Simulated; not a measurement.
The system is TaTi3.

```
Ta Ti
1.0
     0.00000    3.26653    3.26653
     3.26653    0.00000    3.26653
     3.26653    3.26653    0.00000
Ta Ti
1 3
Direct
  0.00000 0.00000 0.00000
  0.50000 0.50000 0.50000
  0.75000 0.75000 0.75000
  0.25000 0.25000 0.25000
```

The cell comes from a database or a generator and needn't be the stable form of this composition.

```yaml
Program: an electronic-structure code
Task: single point
Functional: PBEsol
Potentials_or_basis: built-in PAW
Cutoff: "420 eV (not typed: the program's choice for these potentials)"
k_mesh: 7 × 7 × 7
Occupations: fermi-dirac, width 0.05 eV
Spin: no spin polarisation
```

On this cell: pressure -5.1 GPa; largest force zero by symmetry; band gap on the k mesh none (metal or under the smearing width).

The same run follows on a disturbed copy (atoms moved at random, drawn with an rms of 0.05 Å):

```
CELL_PARAMETERS angstrom
0.00000 3.26653 3.26653
3.26653 0.00000 3.26653
3.26653 3.26653 0.00000
ATOMIC_POSITIONS crystal
Ta 0.98967 0.00282 0.99495
Ti 0.50006 0.50525 0.49843
Ti 0.74941 0.75269 0.74164
Ti 0.24836 0.25845 0.24204
```

Question: What does the disturbed cell give?

Answer: The energy (extrapolated to zero smearing) moves by -0.3 meV/atom; pressure -5.0 GPa; largest force 0.140 eV/Å; band gap on the k mesh none (metal or under the smearing width).

Forces in eV/Å, atoms in the order of the input:
```
Ta  -0.075 -0.057  0.062
Ti  -0.019  0.052  0.128
Ti   0.036  0.004 -0.093
Ti   0.058  0.000 -0.098
```

Stress tensor (GPa, compression positive):
```
-4.97  0.08  0.01
 0.08 -5.01  0.11
 0.01  0.11 -5.00
```

Caveats: the PAW data sets come from PBE, with cores solved anew for the run's functional, which leaves a small shift of forces and pressure.

Run times: of two timed runs behind this (PBEsol single point; inputs of 4 atoms), the shorter took 4.2 s of wall time and the longer 29 s, on one thread of Intel Xeon at 2.3 GHz. Launch command: `dft run input.yaml --threads 1 --pin off --max-ram 3584MiB --backend cpu --events-out ev --progress --plain --runs-dir out`. The hosts were shared with other jobs. The program was a development build.
